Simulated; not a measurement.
**FeB2 under changes of volume**

One of the cells (8.123 Å³/atom); the others are scaled copies at fixed shape and fractional positions:

```
Fe B
1.0
     3.04500    0.00000    0.00000
    -1.52250    2.63705    0.00000
     0.00000    0.00000    3.03500
Fe B
1 2
Direct
  0.00000 0.00000 0.00000
  0.66667 0.33333 0.50000
  0.33333 0.66667 0.50000
```

- Program: an electronic-structure code
- Functional: PBEsol
- Potentials or basis: built-in PAW
- Cutoff: 420 eV (not typed: the program's choice for these potentials)
- k mesh: 10 × 10 × 9
- Occupations: fermi-dirac, width 0.05 eV
- Spin: collinear spin, ferromagnetic start
- Starting moments: [3.0, 0.0, 0.0] μB

```csv
volume (Å³/atom),energy over the lowest point (meV/atom),pressure (GPa),moment (μB per cell)
7.636,0.00,-13.9,1.06
7.799,14.33,-15.8,1.53
7.961,29.61,-16.9,1.95
8.123,?,?,?
8.286,67.69,-21.0,2.36
8.448,89.74,-23.4,2.47
8.611,114.43,-25.8,2.55
```

Task: What does the run at 8.123 Å³/atom give?

Result: Energy over the lowest point 47.82 meV/atom; pressure -19.1 GPa; moment 2.16 μB per cell.

Worked out: A Birch-Murnaghan fit of order 3 (a polynomial in V^(-2/3)) to the other rows has no minimum within the range. It gives 47.57 meV/atom at 8.123 Å³/atom, against the run's 47.82, and -dE/dV = -18.6 GPa, against -19.1. A parabola through the other rows of the moment, of slope 1.49 μB per Å³/atom there, gives 2.19 μB, against the run's 2.16.

Energies are extrapolated to zero smearing.

Caveats: a cell with one magnetic atom can't hold antiferromagnetic order, which such compounds often take; the PAW data sets come from PBE, with cores solved anew for the run's functional, which leaves a small shift of forces and pressure.

Timing: 7 timed runs behind this (PBEsol single point; inputs of 3 atoms) needed 5.2 to 12 s of wall time each (median 5.4 s), on one thread of Intel Xeon at 2.3 GHz. Launch command: `dft run input.yaml --threads 1 --pin off --max-ram 3584MiB --backend cpu --events-out ev --progress --plain --runs-dir out`. The hosts were shared, so the times are rough. The program was a development build.
